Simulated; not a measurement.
## IrRu: equation of state with PBEsol

Crystal: IrRu.

```
Ir Ru
1.0
     2.72491    0.00000    0.00000
    -1.36246    2.35984    0.00000
     0.00000    0.00000    4.33070
Ir Ru
1 1
Cartesian
  0.0000 0.0000 2.1653
  1.3625 0.7866 0.0000
```

The cell comes from a database or a generator and needn't be the stable form of this composition.

```
Program             : unnamed code
Task                : equation of state
Functional          : PBEsol
Potentials or basis : all-electron LAPW, scalar-relativistic
Basis error allowed : 0.001 eV/atom
k mesh              : 11 × 11 × 6
Occupations         : fermi-dirac, width 0.05 eV
Spin                : no spin polarisation
```

| Item | Value |
| --- | --- |
| Equilibrium volume | 13.69 Å³/atom |
| Bulk modulus at fixed shape and positions | 368 GPa |
| Pressure derivative of the bulk modulus | 5.0 |

Energy against volume, from the lowest point:
```
volume (Å³/atom)  energy (meV/atom)
          13.089              32.55
          13.367               8.79
          13.645               0.00
          13.924               4.49
          14.202              20.75
          14.481              47.42
          14.759              83.31
```

All runs of the series together: 5.3 min on 1 thread of AMD EPYC 7R43 64-Core Processor (Zen 3) (shared host).

Caveat: the cell was scaled at fixed shape and fractional positions, which overstates the stiffness of a crystal with free parameters, most of all of layers and chains. The run has no spin-orbit coupling, so splittings on Ir are missing.
